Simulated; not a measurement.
Relaxation of a periodic cell of 17 atoms, Mg₈NO₈ (host MgO, host structure Fm-3m, interstitial N), to a largest force component of 0.03 eV/Å in at most 60 steps.

Method: DFT PBE, scalar-relativistic, plane waves, PAW. Settings: PAW set soft_1, cutoff 420 eV, k mesh 3x3x3, gaussian smearing 0.02 eV, spin collinear.

```xyz
17
Lattice="0.0000 4.1230 4.1230 4.1230 0.0000 4.1230 4.1230 4.1230 0.0000" Properties=species:S:1:pos:R:3:forces:R:3
Mg 0.000 0.000 0.000 2.33 2.23 -2.09
O 2.062 2.062 2.062 -4.01 -4.07 4.16
Mg 2.062 2.062 0.000 -2.85 -2.98 -2.84
O 4.123 4.123 2.062 3.64 3.60 3.65
Mg 2.062 0.000 2.062 -0.08 0.05 0.01
O 4.123 2.062 4.123 0.00 0.01 0.01
Mg 4.123 2.062 2.062 1.83 -1.72 1.84
O 6.184 4.123 4.123 -4.43 4.53 -4.42
Mg 0.000 2.062 2.062 0.05 -0.08 0.04
O 2.062 4.123 4.123 0.01 -0.01 0.01
Mg 2.062 4.123 2.062 -2.06 2.19 2.29
O 4.123 6.184 4.123 4.19 -4.10 -4.04
Mg 2.062 2.062 4.123 -0.04 -0.01 -0.04
O 4.123 4.123 6.184 -0.01 -0.01 -0.01
Mg 4.123 4.123 4.123 0.01 0.04 -0.08
O 6.184 6.184 6.184 0.01 0.01 0.00
N 7.182 3.086 5.118 1.40 0.32 1.51
```

Where does it end, and by what steps?

It converged. Limits of this set-up: coarse k mesh, a small cell, in which the defect meets its images, a typed lattice constant that wasn't relaxed here. After 5 steps the energy has fallen by 3.677 eV; O8 moved furthest, 0.22 Å.

| step | energy less start (eV) | largest force component (eV/Å) | accepted |
| --- | --- | --- | --- |
| 0 | 0.0000 | 4.527 | yes |
| 1 | -2.7065 | 1.986 | yes |
| 2 | -3.6462 | 0.427 | yes |
| 3 | -3.6583 | 0.308 | yes |
| 4 | -3.6767 | 0.033 | yes |
| 5 | -3.6772 | 0.001 | yes |

```xyz
17
Lattice="0.0000 4.1230 4.1230 4.1230 0.0000 4.1230 4.1230 4.1230 0.0000" Properties=species:S:1:pos:R:3
Mg 0.055 0.056 -0.059
O 1.936 1.938 2.183
Mg 2.003 2.005 -0.059
O 4.244 4.246 2.183
Mg 2.066 -0.006 2.053
O 4.120 2.062 4.122
Mg 4.178 2.005 2.116
O 6.059 4.246 3.997
Mg -0.008 2.067 2.053
O 2.061 4.121 4.122
Mg 2.003 4.179 2.116
O 4.245 6.061 3.997
Mg 2.066 2.067 4.127
O 4.120 4.121 6.181
Mg 4.115 4.117 4.127
O 6.184 6.185 6.181
N 7.213 3.092 5.151
```

Whether the end is a true minimum wasn't checked by a vibrational analysis.

Run time: 33 s on 4 threads of Arm Neoverse V2 (shared host), peak memory 0.63 GiB.
